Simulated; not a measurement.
# WSe2: a relaxation, part 3 of 3

The task: find the equilibrium cell of WSe2.

DFT PBEsol, scalar-relativistic, plane waves, PAW. The steps go on from the part before.

### Step 4. Changing settings: ecutwfc 200 eV, ecutrho_ratio 12, occupations.method fermi_dirac, occupations.width 0.2

input.yaml

```yaml
crystal:
  lattice:
    - [3.2706140681, 0.0, 0.0]
    - [-1.635307034, 2.8324348689, 0.0]
    - [0.0, 0.0, 23.9834860277]
  atoms:
    - { symbol: W, position: [0.6666666667, 0.3333333333, 0.1376486601] }
    - { symbol: W, position: [0.3333333333, 0.6666666667, 0.8623513399] }
    - { symbol: Se, position: [0.3333333333, 0.6666666667, 0.2073654541] }
    - { symbol: Se, position: [0.6666666667, 0.3333333333, 0.9321646888] }
    - { symbol: Se, position: [0.3333333333, 0.6666666667, 0.0678353112] }
    - { symbol: Se, position: [0.6666666667, 0.3333333333, 0.7926345459] }
basis:
  ecutwfc: "200 eV"
  ecutrho_ratio: 12
kpoints:
  mp_grid: { grid: [12, 12, 2] }
hamiltonian:
  xc: pbesol
scf:
  occupations: { method: fermi_dirac, width: 0.2 }
output:
  forces: true
  eigenvalues: true
  stress: true
```

The run is started by

```bash
$ dft run input.yaml --threads 4 --pin off --max-ram 9216MiB --backend cpu --events-out ev --progress --plain --runs-dir out
```

Output:

```text
Warning: basis.ecutwfc = 200 eV is below the records' recommended 420 eV, and the density's cutoff is lower with it unless basis.ecutrho_ratio is high enough to keep the records' density cutoff: compare with a run at a higher cutoff
Warning: RAYON_NUM_THREADS=4 ignored (pool sized by the plan → 4); use --threads N
band count auto-derived: 59 (N_el = 92.0; filled up to band 46; 56 by the electrons, moments and atoms)
Engine: dft, aarch64-unknown-linux-gnu
Pseudopotentials: kind: paw
Pseudopotential: W, paw, valence charge 14, recommended cutoff 420 eV (normal), W.paw
Pseudopotential: Se, paw, valence charge 16, recommended cutoff 420 eV (normal), Se.paw
Functional definition: PBEsol
  exchange = pbesol_x
  correlation = pbesol_c
Crystal: 6 atoms, lattice volume = 222.178 Å³
Basis set: ecut = 200 eV, 1435 PW (Γ), exchange–correlation on 54×54×384 points (8 copies of the dense FFT grid, shifted against one another)
Bands: 59, of which v1, the nominal top of the filled ones, is band 46 counted from 1 (45 counted from 0)
Symmetry: 12 space group operations
Space group: P-3m1 (ITA 164), of the structure as read, at distance tolerance 6.1e-5 Å
k-points: 38 of 288
Non-local potential: W, projectors of the file, l = 0: 3, l = 1: 2, l = 2: 2, l = 3: 1
Non-local potential: Se, projectors of the file, l = 0: 2, l = 1: 2, l = 2: 3, l = 3: 1
PAW form: soft (Blöchl's): semilocal exchange-correlation on the pseudo side does not see the compensation charge
PAW frozen core: W, regenerated for the run's functional, and the local potential with it (the file was generated under x = pbe(κ = 0.804, μ = 0.2195149727645171), c = pbe(β = 0.06672455060314922))
PAW frozen core: Se, regenerated for the run's functional, and the local potential with it (the file was generated under x = pbe(κ = 0.804, μ = 0.2195149727645171), c = pbe(β = 0.06672455060314922))
PAW one-centre angular grid: W, 590 points (default); XC on 64 Gauss nodes
PAW one-centre angular grid: Se, 590 points (default); XC on 64 Gauss nodes
Initial density: superposition of atomic densities (neutral atoms: chi_scale 0, normalization atom), corrected by the library's trained network
Initial wavefunctions: pseudopotential atomic-orbital guess
Functional: x = pbesol(κ = 0.804, μ = 0.12345679012345678), c = pbesol(β = 0.046)
SCF iter   1: F=—  HF=-42197.196352 eV  |F-HF|=—  |Δ(HF+E_count)|=         —  Δρ=2.94e-2  dr2=1.08e0  ethr=1.77e-3  ⟨swp⟩=8.3  Hψ=9872  notcnv=0
preconditioner: auto → LDOS  [insulator: Δε(μ)=1.416 eV  Ē_g=9.883 eV  σ=0.200 eV  W_gap=0.94  n_scr=58 (ndim 8)  ℏωp=14.9 eV  f_vac=0.461  D(μ)=0.10/eV (n_scr^D=2)  ε∞_Penn≈3.3  β→1.0]
SCF iter   2: F=—  HF=-42195.742507 eV  |F-HF|=—  |Δ(HF+E_count)|=    1.45e0  Δρ=2.87e-2  dr2=8.05e0  ethr=1.17e-3  ⟨swp⟩=3.7  Hψ=5615  notcnv=0  defer=2
SCF iter   3: F=—  HF=-42198.555860 eV  |F-HF|=—  |Δ(HF+E_count)|=    2.81e0  Δρ=4.02e-2  dr2=3.81e1  ethr=1.17e-3  ⟨swp⟩=4.2  Hψ=8014  notcnv=0  defer=16  recentre
SCF iter   4: F=—  HF=-42194.386037 eV  |F-HF|=—  |Δ(HF+E_count)|=    4.17e0  Δρ=4.96e-3  dr2=1.58e-1  ethr=1.17e-3  ⟨swp⟩=4.0  Hψ=4717  notcnv=0
SCF iter   5: F=—  HF=-42194.375096 eV  |F-HF|=—  |Δ(HF+E_count)|=   1.09e-2  Δρ=3.54e-3  dr2=1.57e-1  ethr=1.72e-4  ⟨swp⟩=2.0  Hψ=3138  notcnv=0
SCF iter   6: F=—  HF=-42194.359286 eV  |F-HF|=—  |Δ(HF+E_count)|=   1.58e-2  Δρ=1.52e-3  dr2=1.12e-2  ethr=1.71e-4  ⟨swp⟩=1.7  Hψ=2318  notcnv=0
SCF iter   7: F=—  HF=-42194.357661 eV  |F-HF|=—  |Δ(HF+E_count)|=   1.63e-3  Δρ=6.72e-4  dr2=1.56e-3  ethr=1.22e-5  ⟨swp⟩=2.0  Hψ=2686  notcnv=0
SCF iter   8: F=—  HF=-42194.357347 eV  |F-HF|=—  |Δ(HF+E_count)|=   3.14e-4  Δρ=9.72e-5  dr2=1.22e-4  ethr=1.70e-6  ⟨swp⟩=2.0  Hψ=2980  notcnv=0
SCF iter   9: F=—  HF=-42194.357337 eV  |F-HF|=—  |Δ(HF+E_count)|=   1.01e-5  Δρ=3.76e-5  dr2=1.56e-5  ethr=1.32e-7  ⟨swp⟩=2.0  Hψ=2798  notcnv=0
SCF iter  10: F=—  HF=-42194.357342 eV  |F-HF|=—  |Δ(HF+E_count)|=   5.19e-6  Δρ=7.19e-6  dr2=3.31e-7  ethr=1.70e-8  ⟨swp⟩=1.9  Hψ=2557  notcnv=0
SCF iter  11: F=—  HF=-42194.357342 eV  |F-HF|=—  |Δ(HF+E_count)|=   5.10e-8  Δρ=2.64e-6  dr2=1.05e-7  ethr=1.09e-10  ⟨swp⟩=9.3  Hψ=9019  notcnv=0
SCF iter  12: F=-42194.357342 eV  HF=-42194.357342 eV  |F-HF|=5.38e-10  |Δ(HF+E_count)|=   1.04e-8  Δρ=3.38e-7  dr2=5.91e-10  ethr=1.09e-10  ⟨swp⟩=4.0  Hψ=5215  notcnv=0
SCF 1 converged in 12 iterations: F = -42194.357342 eV  dr2 = 5.91e-10
SCF converged after 12 iterations
Free energy (F): -42194.357342 eV
Harris-Foulkes:  -42194.357342 eV  (|F-HF|=5.38e-10)
Internal energy: -42194.331932 eV  (E = F + TS)
E sigma→0 (E₀):  -42194.344637 eV
Entropy (-TS):   -0.025410 eV (-4.235 meV/atom)
Fermi energy:    5.118303 eV
--- Per-component energies (eV) ---
  E_band       = -2577.494965
  E_kinetic    = 1393.076290
  E_local      = -87258.966984  (includes V_loc(G=0)·N_el)
  E_nonlocal   = -2236.236303
  E_hartree    = 43037.323826
  E_xc         = -948.638649
  E_vxc        = -876.603178  (∫ρ·V_xc dr)
  E_paw        = -24467.765574  (= ΣΔE_a)
  E_vpaw       = 326.593078  (= ΣTr[D̂ρ^β])
  E_aug_tail   = -0.000590  (compensation charges beyond the density's cutoff)
  E_ewald      = 28282.398667
  E_core_change = 4.477386  (= ΣΔE_core)
  E_smearing   = -0.025410  (= −TS)
  E_closure    = -0.000000  (closes the sum)
  Σ components = -42194.357342   (vs F -42194.357342, Δ=0.00e0)
--- Forces (eV/Å), atoms counted from 1 ---
  atom   1  W      0.00000000    -0.00000000    -0.02075060
  atom   2  W     -0.00000000     0.00000000     0.02075060
  atom   3  Se    -0.00000000     0.00000000     0.10318477
  atom   4  Se     0.00000000    -0.00000000     0.17460631
  atom   5  Se    -0.00000000     0.00000000    -0.17460631
  atom   6  Se     0.00000000    -0.00000000    -0.10318477
  max |Σ_I F_I| component: 2.31e-18 eV/Å
--- Stress (GPa, compression-positive) ---
       -0.478244      -0.000000      -0.000000
       -0.000000      -0.478244      -0.000000
       -0.000000      -0.000000       0.215255
  P = ⅓ Tr σ = -0.2471 GPa (-2.471 kbar)
--- Band table (eV; the first three rows and the last of 38) ---
  k-point 0: bands = ["-70.7581", "-70.7573", "-46.3019", "-46.3019", "-46.2969", "-46.2969", "-46.2774", "-46.2774", "-46.2645", "-46.2615", "-46.2615", "-46.2500", "-46.2500", "-46.2255", "-46.2255", "-46.2086", "-46.1819", "-46.1819", "-46.1785", "-46.1733", "-46.1701", "-46.1701", "-34.2890", "-34.2882", "-34.2008", "-34.2008", "-34.1875", "-34.1875", "-10.6412", "-10.5433", "-9.3875", "-9.2200", "-2.1839", "-1.7103", "1.6205", "2.0092", "2.0092", "2.0105", "2.0105", "2.6878", "3.1663", "3.1663", "3.1859", "3.1859", "3.8249", "4.4266", "7.3758", "7.3758", "7.4079", "7.4079", "7.5356", "7.5356", "7.6039", "7.6039", "8.8018", "9.0792", "9.3716", "9.9008", "10.5086"]
  k-point 1: bands = ["-70.7567", "-70.7567", "-46.2960", "-46.2960", "-46.2886", "-46.2886", "-46.2668", "-46.2668", "-46.2650", "-46.2650", "-46.2406", "-46.2406", "-46.2394", "-46.2394", "-46.2169", "-46.1899", "-46.1750", "-46.1748", "-46.1549", "-46.1549", "-46.1497", "-46.1497", "-34.2561", "-34.2472", "-34.1907", "-34.1907", "-34.1845", "-34.1845", "-10.6405", "-10.5428", "-9.3851", "-9.2181", "-2.1818", "-1.7127", "1.6195", "2.0077", "2.0077", "2.0102", "2.0102", "2.6907", "3.1783", "3.1783", "3.1962", "3.1962", "3.8310", "4.4362", "7.3835", "7.3835", "7.4132", "7.4132", "7.5321", "7.5321", "7.6054", "7.6054", "8.8964", "8.9044", "9.6023", "9.7232", "10.5388"]
  k-point 2: bands = ["-70.7577", "-70.7573", "-46.3085", "-46.3022", "-46.2959", "-46.2932", "-46.2834", "-46.2784", "-46.2750", "-46.2719", "-46.2633", "-46.2523", "-46.2458", "-46.2432", "-46.2430", "-46.2141", "-46.2058", "-46.1949", "-46.1893", "-46.1800", "-46.1793", "-46.1774", "-34.3049", "-34.2938", "-34.2210", "-34.2149", "-34.2077", "-34.2013", "-10.5341", "-10.4361", "-9.3333", "-9.1684", "-2.0462", "-1.5774", "1.4692", "1.6803", "1.6890", "2.1089", "2.1174", "2.2928", "2.9743", "3.0018", "3.1443", "3.3284", "3.8228", "4.3222", "7.0913", "7.1406", "7.1514", "7.2219", "7.3718", "7.4709", "7.5636", "7.5983", "9.0808", "9.3530", "9.8046", "10.3310", "10.7077"]
  k-point 37: bands = ["-70.7442", "-70.7442", "-46.3155", "-46.3090", "-46.3090", "-46.3035", "-46.2779", "-46.2757", "-46.2757", "-46.2696", "-46.2643", "-46.2588", "-46.2588", "-46.2173", "-46.2173", "-46.2120", "-46.1978", "-46.1978", "-46.1861", "-46.1803", "-46.1803", "-46.1755", "-34.3463", "-34.3463", "-34.3167", "-34.3019", "-34.1934", "-34.1934", "-8.2376", "-8.2376", "-8.1527", "-8.1527", "-1.1341", "-1.0644", "-0.9755", "-0.9755", "-0.0863", "0.0297", "0.5760", "0.5760", "1.0939", "1.0939", "2.0208", "2.0208", "4.2879", "4.3933", "6.0719", "6.0719", "6.9537", "7.4613", "7.9294", "7.9294", "9.3480", "9.3480", "10.5286", "10.5286", "10.8397", "11.7237", "13.5855"]
```

Wall time 3.8 s (4 threads of Arm Neoverse V2, shared host); peak memory 0.59 GiB.

| run | ending | energy change | pressure (GPa) | gap (eV) | force (eV/Å) | cycles | time |
| --- | --- | --- | --- | --- | --- | --- | --- |
| step 3 | converged | 0 | 0.0 | 1.42 | 0.00 | - | 42 s |
| variant | converged | +3.19 eV/atom (σ→0) | -0.2 | 1.45 | 0.17 | 12 | 3.8 s |

Changing the cutoff, numerical grids and smearing moves the energy by +3.19 eV/atom (σ→0 values), and the gap on the mesh goes from 1.42 to 1.45 eV and the largest force goes from 0.00 to 0.17 eV/Å. More than one kind of setting changed, and this run alone doesn't tell their shares apart. The log warns that the cutoff is under what these potentials recommend, so the shift holds truncation error. The variant is not converged in its settings.

### Step 5. Summary of results

This closing draws on all 3 parts. Changes of volume or cell count from the first structure of part 1.

```
                                                                                                                 quantity                                                                                                        value
                                                                                                             relaxed cell                                  a = 3.271 Å, b = 3.271 Å, c = 23.983 Å, α = 90.00°, β = 90.00°, γ = 120.00°
                                                                                                     space group (0.01 Å)                                                                                              P-3m1 (No. 164)
                                                                                                                   volume                                                                                                37.03 Å³/atom
                                                  formation energy (elements from runs with the same settings, not shown)                                                                                                -0.59 eV/atom
                                                                                                          gap on the mesh                                                                                                      1.42 eV
step 4, run with ecutwfc 200 eV, ecutrho_ratio 12, occupations.method fermi_dirac, occupations.width 0.2 (against step 3)  +3.19 eV/atom; the gap on the mesh goes from 1.42 to 1.45 eV; the largest force goes from 0.00 to 0.17 eV/Å
```

**Reading.** The relaxed volume is 3.2 % smaller than at the start. Spin-orbit coupling is left out, which matters for the bands of W. The cell holds empty space of several Å, a single layer or slab in vacuum, so volume, pressure and the long edge depend on that space.

These are semilocal Kohn-Sham gaps, which aren't the measured quantity. Such gaps usually fall short of the measured ones.
